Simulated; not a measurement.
# AlN: response to strain

Aim: deform AlN (equal xy, yz and zx engineering shear strains of -1 %) and compute stress, forces and field gradients with LAPW, PAW and all-electron datasets made for the crystal.

Computed with an electronic-structure code (DFT LDA, scalar-relativistic, unless a step's input says otherwise).

## Step 1: The starting structure

The structure is cubic, space group Fm-3m (No. 225). The conventional cell has a = 3.956 Å, b = 3.956 Å, c = 3.956 Å, α = 90.00°, β = 90.00°, γ = 90.00°. Al (site symmetry m-3m) has 6 N at 1.98 Å as nearest neighbours. Around N (site symmetry m-3m) lie 6 Al at 1.98 Å.

Coordinates:

```cif
data_structure
_symmetry_space_group_name_H-M 'P 1'
_symmetry_Int_Tables_number 1
_cell_length_a 2.7973
_cell_length_b 2.7973
_cell_length_c 2.7973
_cell_angle_alpha 60.000
_cell_angle_beta 60.000
_cell_angle_gamma 60.000
_cell_volume 15.48
loop_
_atom_site_label
_atom_site_type_symbol
_atom_site_fract_x
_atom_site_fract_y
_atom_site_fract_z
_atom_site_occupancy
Al1 Al 0.00000 0.00000 0.00000 1
N1 N 0.50000 0.50000 0.50000 1
```

Atoms are numbered in the order of the input: Al1, N2.

## Step 2: After the deformation

Space group Fm-3m before, R-3m after.

## Step 3: Full-potential LAPW

The input, input.yaml:

```yaml
crystal:
  lattice:
    - [-0.01978, 1.96811, 1.96811]
    - [1.96811, -0.01978, 1.96811]
    - [1.96811, 1.96811, -0.01978]
  atoms:
    - { symbol: Al, position: [0.0, 0.0, 0.0] }
    - { symbol: "N", position: [0.5, 0.5, 0.5] }
kpoints:
  mp_grid: { grid: [12, 12, 12] }
  band_path:
    path:
      - [0.0, 0.0, 0.0]
      - [0.5, 0.5, 0.5]
      - [0.2525443832, 0.5, 0.7474556168]
      - [-0.2525443832, 0.2525443832, 0.5]
      - [0.0, 0.0, 0.5]
      - [0.0, 0.0, 0.0]
      - [-0.3762721916, 0.0, 0.3762721916]
      - [0.0, 0.3762721916, 0.6237278084]
      - [0.0, 0.5, 0.5]
    npoints: 5
scf:
  occupations: { method: fermi_dirac, width: 0.01 }
hamiltonian:
  xc: lda
  pseudopotentials: { kind: all_electron, lapw: { basis_error: 0.0005 } }
output:
  forces: true
  stress: true
  eigenvalues: true
```

The run is started by

```console
> dft run input.yaml --threads 1 --pin off --max-ram 3072MiB --backend cpu --events-out ev --progress --plain --runs-dir out
```

What it wrote, cut to the lines that bear on the results:

```text
LAPW: plane waves up to 9.890 Å⁻¹, error target 5.0e-4 eV per atom; small_component_spin mean_spin; N in spheres of 0.953 Å, 7 of its electrons in bands, Dirac shells []; Al in spheres of 1.025 Å, 11 of its electrons in bands, Dirac shells []
[...]
Pseudopotentials: kind: all_electron
Pseudopotential: Al, LAPW, valence charge 11, Koelling and Harmon's equation, gaussian nucleus
Pseudopotential: N, LAPW, valence charge 7, Koelling and Harmon's equation, gaussian nucleus
Functional definition: SPW92
[...]
Crystal: 2 atoms, lattice volume = 15.477 Å³
Basis set: ecut = 372.6761416538153 eV, 259 PW (Γ), exchange–correlation at level 2
Bands: 13, of which v1, the nominal top of the filled ones, is band 9 counted from 1 (8 counted from 0)
Symmetry: 12 space group operations
Space group: R-3m (ITA 166), of the structure as read, at distance tolerance 2.5e-5 Å
k-points: 189 of 1728
[...]
SCF iter   1: F=—  HF=-8067.829174 eV  |F-HF|=—  |Δ(HF+E_count)|=         —  Δρ=1.50e-1  dr2=3.43e0  ethr=1.91e-2  ⟨swp⟩=2.0  Hψ=17592  notcnv=0
[...]
the basis was enlarged: its passes take 27.6 KiB over the memory plan, 1 of 1 planned eigensolver slots
[...]
SCF iter   7: F=-8065.900638 eV  HF=-8065.900638 eV  |F-HF|=2.00e-11  |Δ(HF+E_count)|=   4.40e-8  Δρ=1.43e-6  dr2=1.22e-10  ethr=2.85e-10  ⟨swp⟩=2.0  Hψ=6619  notcnv=0
[...]
NSCF: frozen V_eff on 41 k-points
SCF converged after 7 iterations
Free energy (F): -8065.900638 eV
[...]
E sigma→0 (E₀):  -8065.900638 eV
Fermi energy:    16.494501 eV
[...]
--- Forces (eV/Å), atoms counted from 1 ---
  atom   1  Al    -0.00000000    -0.00000000     0.00000000
  atom   2  N     -0.00000000     0.00000000     0.00000000
[...]
--- Stress (GPa, compression-positive) ---
       12.494046       3.400348       3.400348
        3.400348      12.494046       3.400348
        3.400348       3.400348      12.494046
  P = ⅓ Tr σ = 12.4940 GPa (124.940 kbar)
--- Band table (eV; the first three rows and the last of 189) ---
  k-point 0: bands = ["-356.9024", "-86.8963", "-49.0919", "-49.0862", "-49.0862", "-4.0537", "13.8926", "13.8926", "14.1099", "20.6882", "26.0412", "26.0412", "26.5405"]
[...]
```

Wall time 16 s (1 thread of Arm Neoverse V2, shared host); peak memory 0.45 GiB.

Read from it: pressure 12.49 GPa; gap 4.78 eV, indirect from Γ to F.

## Step 4: PAW with frozen cores

The input, input.yaml:

```yaml
crystal:
  lattice:
    - [-0.01978, 1.96811, 1.96811]
    - [1.96811, -0.01978, 1.96811]
    - [1.96811, 1.96811, -0.01978]
  atoms:
    - { symbol: Al, position: [0.0, 0.0, 0.0] }
    - { symbol: "N", position: [0.5, 0.5, 0.5] }
kpoints:
  mp_grid: { grid: [12, 12, 12] }
scf:
  occupations: { method: fermi_dirac, width: 0.01 }
hamiltonian:
  xc: lda
  pseudopotentials: { kind: paw }
output:
  forces: true
  stress: true
  eigenvalues: true
  efg: { contact_densities: true }
```

The run is started by

```console
> dft run input.yaml --threads 1 --pin off --max-ram 3072MiB --backend cpu --events-out ev --progress --plain --runs-dir out
```

What it wrote, cut to the lines that bear on the results:

```text
[...]
Pseudopotentials: kind: paw
Pseudopotential: Al, paw, valence charge 3, recommended cutoff 420 eV (normal)
Pseudopotential: N, paw, valence charge 5, recommended cutoff 420 eV (normal)
Functional definition: SPW92
[...]
Crystal: 2 atoms, lattice volume = 15.477 Å³
Basis set: ecut = 420 eV, 307 PW (Γ)
Bands: 8, of which v1, the nominal top of the filled ones, is band 4 counted from 1 (3 counted from 0)
Symmetry: 12 space group operations
Space group: R-3m (ITA 166), of the structure as read, at distance tolerance 2.5e-5 Å
k-points: 189 of 1728
[...]
SCF iter   1: F=—  HF=-889.639241 eV  |F-HF|=—  |Δ(HF+E_count)|=         —  Δρ=1.07e-2  dr2=1.75e-2  ethr=1.77e-3  ⟨swp⟩=5.1  Hψ=11045  notcnv=0
[...]
SCF iter   6: F=-889.633161 eV  HF=-889.633161 eV  |F-HF|=6.04e-11  |Δ(HF+E_count)|=   1.54e-9  Δρ=1.13e-6  dr2=1.18e-10  ethr=2.51e-11  ⟨swp⟩=2.1  Hψ=5232  notcnv=0
[...]
E sigma→0 (E₀):  -889.633161 eV
Fermi energy:    14.428941 eV
[...]
--- Forces (eV/Å), atoms counted from 1 ---
  atom   1  Al     0.00000000     0.00000000     0.00000000
  atom   2  N     -0.00000000     0.00000000     0.00000000
[...]
--- Stress (GPa, compression-positive) ---
       12.481658       3.402221       3.402221
        3.402221      12.481658       3.402221
        3.402221       3.402221      12.481658
  P = ⅓ Tr σ = 12.4817 GPa (124.817 kbar)
--- PAW observables at the nuclei: V_zz in 10²¹ V/m², potentials from the cell's mean, atoms counted from 1 ---
  atom   1  Al V_zz =    +0.070708   η = 0.0000   by run symmetry: allowed
            electrostatic potential = -1235.756842 V   contact ρ = 9978.890936 e/Å³
  atom   2  N  V_zz =    -0.428230   η = 0.0000   by run symmetry: allowed
            electrostatic potential = -521.454693 V   contact ρ = 1388.452206 e/Å³
--- Band table (eV; the first three rows and the last of 189) ---
  k-point 0: bands = ["-6.1095", "11.8268", "11.8268", "12.0452", "18.6131", "23.9094", "23.9094", "24.4051"]
[...]
```

It took 2 s on 1 thread of Arm Neoverse V2, shared host; peak memory 0.3 GiB.

This run gives: pressure 12.48 GPa; gap on the k mesh 4.78 eV; Vzz Al1 0.07 (η = 0.00), N2 -0.43 (η = 0.00) (10²¹ V/m²).

## Step 5: Datasets made for this crystal

Edit input.yaml of step 4 so:

```diff
@@ -14,3 +14,3 @@
   xc: lda
-  pseudopotentials: { kind: paw }
+  pseudopotentials: { kind: all_electron, datasets: crystal }
 output:
```

The run is started by

```console
> dft run input.yaml --threads 1 --pin off --max-ram 3072MiB --backend cpu --events-out ev --progress --plain --runs-dir out
```

What it wrote, cut to the lines that bear on the results:

```text
[...]
Pseudopotentials: kind: all_electron
Pseudopotential: Al, paw, valence charge 11, recommended cutoff 380 eV (normal), Koelling and Harmon's equation, gaussian nucleus
Pseudopotential: N, paw, valence charge 5, recommended cutoff 380 eV (normal), Koelling and Harmon's equation, gaussian nucleus
Functional definition: SPW92
[...]
Crystal: 2 atoms, lattice volume = 15.477 Å³
Basis set: ecut = 380 eV, 259 PW (Γ)
Bands: 8, of which v1, the nominal top of the filled ones, is band 4 counted from 1 (3 counted from 0)
Symmetry: 12 space group operations
Space group: R-3m (ITA 166), of the structure as read, at distance tolerance 2.5e-5 Å
k-points: 189 of 1728
[...]
SCF iter   1: F=—  HF=-8067.543603 eV  |F-HF|=—  |Δ(HF+E_count)|=         —  Δρ=1.83e-1  dr2=5.33e0  ethr=7.00e-2  ⟨swp⟩=2.0  Hψ=8775  notcnv=0
[...]
--- Forces (eV/Å), atoms counted from 1 ---
  atom   1  Al    -0.00000000     0.00000000    -0.00000000
  atom   2  N     -0.00000000     0.00000000     0.00000000
[...]
--- Stress (GPa, compression-positive) ---
       12.497066       3.399784       3.399784
        3.399784      12.497066       3.399784
        3.399784       3.399784      12.497066
  P = ⅓ Tr σ = 12.4971 GPa (124.971 kbar)
  It holds what live shells' own plane waves past their cutoff add
--- PAW observables at the nuclei: V_zz in 10²¹ V/m², potentials from the cell's mean, atoms counted from 1 ---
  atom   1  Al V_zz =    +0.072475   η = 0.0000   by run symmetry: allowed
            electrostatic potential = -1232.577903 V   contact ρ = 9984.841044 e/Å³
  atom   2  N  V_zz =    -0.418985   η = 0.0000   by run symmetry: allowed
            electrostatic potential = -519.371006 V   contact ρ = 1388.699990 e/Å³
--- Band table (eV; the first three rows and the last of 189) ---
  k-point 0: bands = ["-4.0536", "13.8927", "13.8927", "14.1101", "20.6883", "26.0413"]
[...]
```

Run time: 6.3 s. Hardware: 1 thread of Arm Neoverse V2, shared host; peak memory 0.43 GiB.

Read from it: pressure 12.50 GPa; gap on the k mesh 4.78 eV; Vzz Al1 0.07 (η = 0.00), N2 -0.42 (η = 0.00) (10²¹ V/m²).

## Step 6: Side by side

Stress (GPa, compression positive):

| method | xx | yy | zz | yz | xz | xy |
| --- | --- | --- | --- | --- | --- | --- |
| LAPW | 12.49 | 12.49 | 12.49 | 3.40 | 3.40 | 3.40 |
| PAW | 12.48 | 12.48 | 12.48 | 3.40 | 3.40 | 3.40 |
| crystal datasets | 12.50 | 12.50 | 12.50 | 3.40 | 3.40 | 3.40 |

| method | pressure (GPa) | gap on the k mesh (eV) | Vzz Al1 (10²¹ V/m²) | Vzz N2 (10²¹ V/m²) | SCF cycles, all passes |
| --- | --- | --- | --- | --- | --- |
| LAPW | 12.49 | 4.78 | – | – | 7 |
| PAW | 12.48 | 4.78 | 0.07 | -0.43 | 6 |
| crystal datasets | 12.50 | 4.78 | 0.07 | -0.42 | 7 |

## Step 7: Outcome

| quantity | value |
| --- | --- |
| pressure | LAPW 12.49, PAW 12.48, crystal datasets 12.50 GPa |
| largest shear or deviatoric stress (LAPW) | 3.40 GPa |

What this shows: The largest part of the stress beyond the pressure is 3.40 GPa in size; the atoms are carried along and not relaxed. No run of the undeformed cell stands beside it, so the pressure holds what the given cell had before the change. PAW: stress within 0.01 GPa of LAPW. Crystal datasets: stress within 0.01 GPa of LAPW.
